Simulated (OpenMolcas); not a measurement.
# Tc²⁺ among point charges: CASSCF levels and susceptibility

How does a field of 5 point charges split the states of Tc²⁺, and what χT follows?

The numbers are computed with OpenMolcas 26.06 (state-averaged CASSCF, spin-orbit coupling by RASSI with atomic mean-field integrals), except any that are marked as measured or tabulated.

1 further run of the same task is left out (it didn't finish).

## Step 1: Starting point

| Property | Result |
| --- | --- |
| Species | Tc²⁺ (technetium, Z = 43, 41 electrons) |
| Basis | ANO-RCC-VDZP [6s5p3d1f], 43 functions |
| Scalar Hamiltonian | DKH2, point nucleus |
| Inactive shells | 1s 2s 2p 3s 3p 3d 4s 4p |
| Active space | 5 electrons in 5 orbitals (4d) |
| Some configurations of this space | 4d5 |
| Orbitals | optimised for each spin and parity, averaged over all roots |

The outer shells:

4d5
```
4d [↑ ][↑ ][↑ ][↑ ][↑ ]
```

The ion sits among 5 point charges of -1.5 e arranged as a trigonal bipyramid (D3h), 1.94 Å from the ion, with the axial distance 2.018 Å. The active orbitals were held to one l.

The work runs as a chain of OpenMolcas steps in one folder; each step below is one input file. Labels, J, g values, rates, χT and fits are worked out afterwards by a script from the matrices that RASSI stores.

## Step 2: Basis and integrals

Contents of a.inp:

```
&GATEWAY
Coord
1

Tc 0.0 0.0 0.0
Basis=ANO-RCC-VDZP
Group=NoSym
NoMove
AngMom=0.0 0.0 0.0
AMFI
XField
5 Angstrom 0
1.940000 0.000000 0.000000 -1.500000
-0.970000 1.680089 0.000000 -1.500000
-0.970000 -1.680089 0.000000 -1.500000
0.000000 0.000000 2.017600 -1.500000
0.000000 0.000000 -2.017600 -1.500000
&SEWARD
```

The run is started by

```
> OMP_NUM_THREADS=1 MOLCAS_MEM=1689 MOLCAS_PROJECT=a pymolcas a.inp > a.log
```

Standard output:

```text
Basis set label: TC.ANO-RCC...6S5P3D1F.

      Electronic valence basis set:
      ------------------
      Associated Effective Charge  43.000000 au
      Associated Actual Charge     43.000000 au
      Nuclear Model: Point charge

      Shell  nPrim  nBasis  Cartesian Spherical Contaminant
         s      21       6        X
         p      18       5        X
         d      13       3                 X
         f       6       1                 X
                  Relativistic Douglas-Kroll-Hess integrals:
                    - DKH order of Hamiltonian: 2
                    - DKH order of Properties : 0
                  Atomic mean-field integrals
```

## Step 3: CASSCF: sextets, 1 root

Contents of a.inp:

```
&RASSCF
FileOrb=start.orb
Symmetry=1
Spin=6
nActEl=5 0 0
Inactive=18
Ras2=5
CIRoot=1 1 1
SDav=1
CIMx=300
Iter=120 100
PrWF=0.3
OrbListing=Nothing
MaxOrb=0
SupSym
1
15 10 11 12 13 14 19 20 21 22 23 32 33 34 35 36
>>> COPY $Project.JobIph JOB001
```

start.orb holds the contracted functions of the basis, ordered by shell, or the orbitals of the step before.

Standard output:

```text
Wave function specifications:
      -----------------------------

      Number of closed shell electrons          36
      Number of electrons in active shells       5
      Max number of holes in RAS1 space          0
      Max nr of electrons in RAS3 space          0
      Number of inactive orbitals               18
      Number of active orbitals                  5
      Number of secondary orbitals              20
      Spin quantum number                      2.5
      State symmetry                             1
Orbital specifications:
      -----------------------

      Symmetry species                           1
                                                 a
      Frozen orbitals                            0
      Inactive orbitals                         18
      Active orbitals                            5
      RAS1 orbitals                              0
      RAS2 orbitals                              5
      RAS3 orbitals                              0
      Secondary orbitals                        20
      Deleted orbitals                           0
      Number of basis functions                 43
      Number of CSFs                             1
      Number of root(s) required                 1
      Iter CI   SX   CI       RASSCF       Energy    max ROT     max BLB   max BLB  Level Ln srch  Step   QN
          iter iter root      energy       change     param      element    value   shift minimum  type update
 Nr of preliminary CI iterations:   1
      Total energies have been shifted. Add                -4000.00 au
        1   1    6    1  -285.77700949    0.00E+00   1.36E-01*  21  34 1  1.25E-01*  0.00   0.00    SX    NO
        2   1    6    1  -285.79823701   -2.12E-02*  5.25E-02   16  29 1  6.88E-02*  0.00   0.00    SX    NO
        3   1    6    1  -285.80183936   -3.60E-03*  2.91E-02   18  31 1 -3.80E-02*  0.00   0.00    SX    NO
        4   1    6    1  -285.80337986   -1.54E-03*  1.90E-02   16  29 1  2.51E-02*  0.00   0.00    SX    NO
        5   1    6    1  -285.80394247   -5.63E-04*  7.15E-03   18  31 1 -1.59E-02*  0.00   0.61    QN   YES
        6   1    5    1  -285.80436400   -4.22E-04*  3.50E-04   18  31 1 -5.51E-04*  0.00   1.04    QN   YES
        7   1    3    1  -285.80436477   -7.70E-07*  3.21E-06   16  29 1  2.24E-05   0.00   0.99    QN   YES
        8   1    3    1  -285.80436477   -4.36E-10   8.90E-07   16  29 1  3.12E-06   0.00   1.15    QN   YES
      Convergence after  8 iterations
        9   1    3    1  -285.80436477   -1.82E-11   8.90E-07   18  31 1 -3.56E-08   0.00   1.15    QN   YES
      Natural orbitals and occupation numbers for root  1
      sym 1:   1.000000   1.000000   1.000000   1.000000   1.000000
::    RASSCF root number  1 Total energy:  -4285.80436477
```

## Step 4: CASSCF: quartets, 24 roots

Contents of a.inp:

```
&RASSCF
FileOrb=start.orb
Symmetry=1
Spin=4
nActEl=5 0 0
Inactive=18
Ras2=5
CIRoot=24 24 1
SDav=24
CIMx=300
Iter=120 100
PrWF=0.3
OrbListing=Nothing
MaxOrb=0
SupSym
1
15 10 11 12 13 14 19 20 21 22 23 32 33 34 35 36
>>> COPY $Project.JobIph JOB002
```

Standard output (excerpt; [...] marks lines left out):

```text
[...]
      Number of active orbitals                  5
[...]
      Spin quantum number                      1.5
[...]
      Active orbitals                            5
[...]
      Number of CSFs                            24
      Number of root(s) required                24
[...]
      Convergence after  7 iterations
[...]
      Natural orbitals and occupation numbers for root  1
      sym 1:   0.963381   0.067338   1.930735   1.036619   1.001927
      Natural orbitals and occupation numbers for root  2
      sym 1:   0.963381   1.036619   0.067338   1.930735   1.001927
      Natural orbitals and occupation numbers for root  3
      sym 1:   1.000000   1.000000   0.492521   1.000000   1.507479
::    RASSCF root number  1 Total energy:  -4285.73369037
::    RASSCF root number  2 Total energy:  -4285.73369037
::    RASSCF root number  3 Total energy:  -4285.70517825
[...]
::    RASSCF root number 21 Total energy:  -4285.60357108
::    RASSCF root number 22 Total energy:  -4285.60357108
::    RASSCF root number 23 Total energy:  -4285.60105435
::    RASSCF root number 24 Total energy:  -4285.60105434
```

## Step 5: CASSCF: doublets, 75 roots

Contents of a.inp:

```
&RASSCF
FileOrb=start.orb
Symmetry=1
Spin=2
nActEl=5 0 0
Inactive=18
Ras2=5
CIRoot=75 75 1
SDav=75
CIMx=300
Iter=120 100
PrWF=0.3
OrbListing=Nothing
MaxOrb=0
SupSym
1
15 10 11 12 13 14 19 20 21 22 23 32 33 34 35 36
>>> COPY $Project.JobIph JOB003
```

Standard output (excerpt; [...] marks lines left out):

```text
[...]
      Number of active orbitals                  5
[...]
      Spin quantum number                      0.5
[...]
      Active orbitals                            5
[...]
      Number of CSFs                            75
      Number of root(s) required                75
[...]
      Convergence after  7 iterations
[...]
      Natural orbitals and occupation numbers for root  1
      sym 1:   0.221261   1.836518   0.043915   1.836518   1.061787
      Natural orbitals and occupation numbers for root  2
      sym 1:   1.061787   1.836518   0.043915   1.836518   0.221262
      Natural orbitals and occupation numbers for root  3
      sym 1:   0.999999   1.473671   0.052658   1.473671   1.000001
::    RASSCF root number  1 Total energy:  -4285.69265881
::    RASSCF root number  2 Total energy:  -4285.69265880
::    RASSCF root number  3 Total energy:  -4285.68581483
[...]
::    RASSCF root number 27 Total energy:  -4285.62536837
::    RASSCF root number 28 Total energy:  -4285.61942933
::    RASSCF root number 29 Total energy:  -4285.61708650
::    RASSCF root number 30 Total energy:  -4285.61708650
```

## Step 6: RASSI: spin-orbit coupling between the states

Contents of a.inp:

```
&RASSI
NrOfJobIphs=3 1 24 75
1
1 2 3 4 5 6 7 8 9 10 11 12 13 14 15 16 17 18 19 20 21 22 23 24
1 2 3 4 5 6 7 8 9 10 11 12 13 14 15 16 17 18 19 20 21 22 23 24 25 26 27
28 29 30 31 32 33 34 35 36 37 38 39 40 41 42 43 44 45 46 47 48 49 50 51
52 53 54 55 56 57 58 59 60 61 62 63 64 65 66 67 68 69 70 71 72 73 74 75
IphNames
JOB001
JOB002
JOB003
EJob
SpinOrbit
DIPRint=1.0
SOCoupling=1000.0
Subsets=2
Property=9
'ANGMOM' 1 'ANGMOM' 2 'ANGMOM' 3 'MLTPL  1' 1 'MLTPL  1' 2 'MLTPL  1' 3
'AMFI' 1 'AMFI' 2 'AMFI' 3
SOProperty=3
'ANGMOM' 1 'ANGMOM' 2 'ANGMOM' 3
```

Standard output:

```text
SPIN-FREE ENERGIES:
  (Shifted by EMIN (a.u.) =      -4285.8043647720)

 SF State       Relative EMIN(au)   Rel lowest level(eV)    D:o, cm**(-1)      L_eff

     1             0.0000000000        0.0000000000              0.0000         0.0
     2             0.0706744048        1.9231485256          15511.2389         3.2
     3             0.0706744062        1.9231485643          15511.2392         3.2
     4             0.0991865178        2.6990026469          21768.9244         3.8
     5             0.0991865264        2.6990028802          21768.9263         3.8
     6             0.1037999978        2.8245418327          22781.4663         4.0
     7             0.1037999978        2.8245418327          22781.4663         4.0
     8             0.1081235871        2.9421926913          23730.3844         4.0
     9             0.1081235871        2.9421926913          23730.3844         4.0
    10             0.1081888320        2.9439680952          23744.7040         4.0
    26             0.1117059586        3.0396739855          24516.6241         4.8
    27             0.1117059708        3.0396743161          24516.6268         4.8
    28             0.1185499450        3.2259083439          26018.7055         5.7
    29             0.1185499450        3.2259083439          26018.7055         5.7
    11             0.1230163298        3.3474448643          26998.9636         2.3
    12             0.1230163347        3.3474449984          26998.9647         2.3
    13             0.1243235094        3.3830150337          27285.8564         2.2
    14             0.1243235109        3.3830150745          27285.8567         2.2
    15             0.1250815057        3.4036411625          27452.2173         1.0
    30             0.1257200424        3.4210166334          27592.3600         5.1
    31             0.1257200424        3.4210166334          27592.3600         5.1
    32             0.1274084347        3.4669601288          27962.9192         4.2
    33             0.1274084366        3.4669601784          27962.9196         4.2
    16             0.1344239615        3.6578623374          29502.6494         2.0
    34             0.1369827933        3.7274916980          30064.2481         4.4
    35             0.1369827933        3.7274916980          30064.2481         4.4
    36             0.1486355356        4.0445789680          32621.7294         5.8
    37             0.1492981753        4.0626103135          32767.1620         5.7
    38             0.1492981753        4.0626103135          32767.1620         5.7
    17             0.1516996998        4.1279591238          33294.2357         2.4
    18             0.1516997031        4.1279592155          33294.2364         2.4
    39             0.1529635035        4.1623489749          33571.6085         6.0
    40             0.1529635035        4.1623489749          33571.6085         6.0
    41             0.1616587721        4.3989592881          35479.9994         3.7
    42             0.1616587815        4.3989595445          35480.0015         3.7
    43             0.1662761982        4.5246058519          36493.4073         3.5
    44             0.1699858386        4.6255503105          37307.5793         4.3
    45             0.1699858386        4.6255503105          37307.5793         4.3
    46             0.1706461480        4.6435182459          37452.5004         4.1
    47             0.1706461632        4.6435186576          37452.5038         4.1
Eigenvalues of complex Hamiltonian:
   -----------------------------------
  (Shifted by EMIN (a.u.) =      -4285.8043647720)

 SO State       Relative EMIN(au)   Rel lowest level(eV)    D:o, cm**(-1)     J-value

     1            -0.0007097409        0.0000000000              0.0000         1.2
     2            -0.0007097409        0.0000000000              0.0000         1.2
     3            -0.0006674634        0.0011504284              9.2788         2.1
     4            -0.0006674634        0.0011504284              9.2788         2.1
     5            -0.0006450421        0.0017605446             14.1997         2.5
     6            -0.0006450421        0.0017605446             14.1997         2.5
     7             0.0689538960        1.8956441317          15289.4010         3.2
     8             0.0689538960        1.8956441317          15289.4010         3.2
     9             0.0692022315        1.9024016849          15343.9044         3.4
    10             0.0692022315        1.9024016849          15343.9044         3.4
    11             0.0702279389        1.9303126041          15569.0211         3.5
    12             0.0702279389        1.9303126041          15569.0211         3.5
    13             0.0714912989        1.9646903809          15846.2966         3.2
    14             0.0714912989        1.9646903809          15846.2966         3.2
    15             0.0964352117        2.6434488265          21320.8527         3.3
    16             0.0964352117        2.6434488265          21320.8527         3.3
    17             0.0975781422        2.6745495501          21571.6969         3.3
    18             0.0975781422        2.6745495501          21571.6969         3.3
    19             0.0983838118        2.6964729366          21748.5209         3.1
    20             0.0983838118        2.6964729366          21748.5209         3.1
    21             0.1001519079        2.7445852839          22136.5732         3.6
    22             0.1001519079        2.7445852839          22136.5732         3.6
    23             0.1007422593        2.7606495628          22266.1403         3.9
    24             0.1007422593        2.7606495628          22266.1403         3.9
    25             0.1027379527        2.8149551454          22704.1444         3.8
    26             0.1027379527        2.8149551454          22704.1444         3.8
    27             0.1035715601        2.8376387586          22887.1001         3.7
    28             0.1035715601        2.8376387586          22887.1001         3.7
    29             0.1040260484        2.8500060158          22986.8487         3.2
    30             0.1040260484        2.8500060158          22986.8487         3.2
    31             0.1062847615        2.9114687307          23482.5790         2.1
    32             0.1062847615        2.9114687307          23482.5790         2.1
    33             0.1063242724        2.9125438767          23491.2506         1.9
    34             0.1063242724        2.9125438767          23491.2506         1.9
    35             0.1073231418        2.9397244986          23710.4771         4.1
    36             0.1073231418        2.9397244986          23710.4771         4.1
    37             0.1073660597        2.9408923549          23719.8965         4.3
    38             0.1073660597        2.9408923549          23719.8965         4.3
    39             0.1074635100        2.9435441116          23741.2844         2.0
    40             0.1074635100        2.9435441116          23741.2844         2.0
    41             0.1075649984        2.9463057526          23763.5585         2.0
Weights of the five most important spin-orbit-free states for each spin-orbit state.

 SO State  Total energy (au)           Spin-free states, spin, and weights
 -------------------------------------------------------------------------------------------------------
    1        -0.000710       1 2.5  0.9924    2 1.5  0.0028    3 1.5  0.0028   17 1.5  0.0009   18 1.5  0.0009
    2        -0.000710       1 2.5  0.9924    2 1.5  0.0028    3 1.5  0.0028   17 1.5  0.0009   18 1.5  0.0009
    3        -0.000667       1 2.5  0.9935   15 1.5  0.0019    2 1.5  0.0016    3 1.5  0.0016   18 1.5  0.0005
    4        -0.000667       1 2.5  0.9935   15 1.5  0.0019    2 1.5  0.0016    3 1.5  0.0016   18 1.5  0.0005
    5        -0.000645       1 2.5  0.9942   15 1.5  0.0029    3 1.5  0.0010    2 1.5  0.0010   17 1.5  0.0004
    6        -0.000645       1 2.5  0.9942   15 1.5  0.0029    3 1.5  0.0010    2 1.5  0.0010   17 1.5  0.0004
    7         0.068954       2 1.5  0.4894    3 1.5  0.4894    1 2.5  0.0055   26 0.5  0.0035   27 0.5  0.0035
    8         0.068954       2 1.5  0.4894    3 1.5  0.4894    1 2.5  0.0055   26 0.5  0.0035   27 0.5  0.0035
    9         0.069202       2 1.5  0.4863    3 1.5  0.4863    1 2.5  0.0033   34 0.5  0.0030   35 0.5  0.0030
   10         0.069202       2 1.5  0.4863    3 1.5  0.4863    1 2.5  0.0033   34 0.5  0.0030   35 0.5  0.0030
   11         0.070228       3 1.5  0.4925    2 1.5  0.4925   35 0.5  0.0024   34 0.5  0.0024   11 1.5  0.0016
   12         0.070228       3 1.5  0.4925    2 1.5  0.4925   35 0.5  0.0024   34 0.5  0.0024   11 1.5  0.0016
```

These steps took 61 s in all on 1 thread, shared host.

Spin-free states, with their symmetry labels:

```csv
state,degeneracy,E (cm-1),free-ion L (%)
6A1,1,0,S (100)
4E,2,15511,G (59)
4E,2,21769,G (85)
quartet,2,22781,G (96)
4E,2,23730,G (100)
4A1,1,23745,G (99)
2E,2,24517,I (44)
2E,2,26019,I (66)
4E,2,26999,D (82)
4E,2,27286,D (85)
4A2,1,27452,P (100)
doublet,2,27592,I (57)
2E,2,27963,F (39)
4A1,1,29503,D (99)
2E,2,30064,D (34)
2A1,1,32622,I (94)
2E,2,32767,I (80)
4E,2,33294,P (57)
doublet,2,33572,I (100)
2E,2,35480,D (56)
2A2,1,36493,F (79)
doublet,2,37308,G (36)
2E,2,37453,G (36)
2A1,1,37501,D (96)
```

With spin-orbit coupling:

```json
{"E (cm-1)": "0.0", "Degeneracy": "2", "Label": "E1/2", "2S+1": "6", "g": "0.00 0.00 10.00"}
{"E (cm-1)": "9.3", "Degeneracy": "2", "Label": "E3/2", "2S+1": "6", "g": "0.00 0.00 6.00"}
{"E (cm-1)": "14.2", "Degeneracy": "2", "Label": "E1/2", "2S+1": "6", "g": "2.00 6.00 6.00"}
{"E (cm-1)": "15289", "Degeneracy": "2", "Label": "E1/2", "2S+1": "4", "g": "0.00 0.00 7.99"}
{"E (cm-1)": "15344", "Degeneracy": "2", "Label": "E3/2", "2S+1": "4", "g": "0.00 0.00 3.99"}
{"E (cm-1)": "15569", "Degeneracy": "2", "Label": "E1/2", "2S+1": "4", "g": "0.04 0.80 0.80"}
{"E (cm-1)": "15846", "Degeneracy": "2", "Label": "E1/2", "2S+1": "4", "g": "0.71 0.71 3.96"}
{"E (cm-1)": "21321", "Degeneracy": "2", "Label": "E1/2", "2S+1": "4", "g": "0.00 0.00 9.95"}
{"E (cm-1)": "21572", "Degeneracy": "2", "Label": "E1/2", "2S+1": "4", "g": "0.00 0.00 5.91"}
{"E (cm-1)": "21749", "Degeneracy": "2", "Label": "E3/2", "2S+1": "4", "g": "0.00 0.00 1.63"}
{"E (cm-1)": "22137", "Degeneracy": "2", "Label": "E1/2", "2S+1": "4", "g": "0.02 0.02 1.96"}
{"E (cm-1)": "22266", "Degeneracy": "2", "Label": "E3/2", "2S+1": "4", "g": "0.00 0.00 0.90"}
{"E (cm-1)": "22704", "Degeneracy": "2", "Label": "E1/2", "2S+1": "4", "g": "0.00 0.00 4.11"}
{"E (cm-1)": "22887", "Degeneracy": "2", "Label": "E1/2", "2S+1": "4", "g": "0.00 0.00 7.98"}
{"E (cm-1)": "22987", "Degeneracy": "2", "Label": "E3/2", "2S+1": "4", "g": "0.00 0.00 11.93"}
{"E (cm-1)": "23483", "Degeneracy": "2", "Label": "E1/2", "2S+1": "4", "g": "0.00 0.00 13.73"}
{"E (cm-1)": "23491", "Degeneracy": "2", "Label": "E1/2", "2S+1": "4", "g": "0.00 0.00 2.25"}
{"E (cm-1)": "23710", "Degeneracy": "2", "Label": "E3/2", "2S+1": "4", "g": "0.00 0.00 5.91"}
{"E (cm-1)": "23720", "Degeneracy": "2", "Label": "E1/2", "2S+1": "4", "g": "1.98 3.92 3.92"}
{"E (cm-1)": "23741", "Degeneracy": "2", "Label": "E1/2", "2S+1": "4", "g": "0.00 0.00 6.10"}
{"E (cm-1)": "23764", "Degeneracy": "2", "Label": "E3/2", "2S+1": "4", "g": "0.00 0.00 10.01"}
{"E (cm-1)": "24281", "Degeneracy": "2", "Label": "E3/2", "2S+1": "2", "g": "0.00 0.00 1.67"}
{"E (cm-1)": "25210", "Degeneracy": "2", "Label": "E1/2", "2S+1": "2", "g": "0.00 0.00 5.82"}
{"E (cm-1)": "25985", "Degeneracy": "2", "Label": "E1/2", "2S+1": "4", "g": "2.74 3.31 3.31"}
```

The table of states holds 24 of 58 computed; the rest, higher up, is left out. Labels of spin-orbit levels are those of the rotation subgroup (D3 for D3h). Principal g values are given for doublets only; a zero marks a field direction without first-order Zeeman splitting.

Powder χT (cm³ K/mol): 3.50 at 2 K, 3.92 at 5 K, 4.21 at 10 K, 4.33 at 20 K, 4.37 at 50 K, 4.37 at 100 K, 4.37 at 150 K, 4.37 at 200 K, 4.37 at 250 K, 4.37 at 300 K.

## Step 7: Summary of results

| quantity | value |
| --- | --- |
| method | CASSCF |
| spin-free ground state | 6A1, 1-fold in its orbital part |
| lowest level | 2-fold E1/2, g = 0.00, 0.00, 10.00 |
| next level | 9.3 cm⁻¹ |
| χT at 300 K | 4.37 cm³ K/mol |
| effective moment at 300 K | 5.91 μB |

In words: The spin-free ground state (6A1) comes to 100 % from free-ion S terms and keeps the highest spin of the shell. χT at 300 K is 4.37, against 4.39 cm³ K/mol for the spin alone, as a half-filled shell (L = 0) has no orbital moment. An active space of the d shell alone favours high spin; real ions in strong fields can be low spin. The field of point charges can differ much from that of real complexes. With metal d orbitals alone active, the gaps between spin states are rough; where two lie within a few thousand cm-1, their order is open. This is an electrostatic model: the charges have no orbitals.
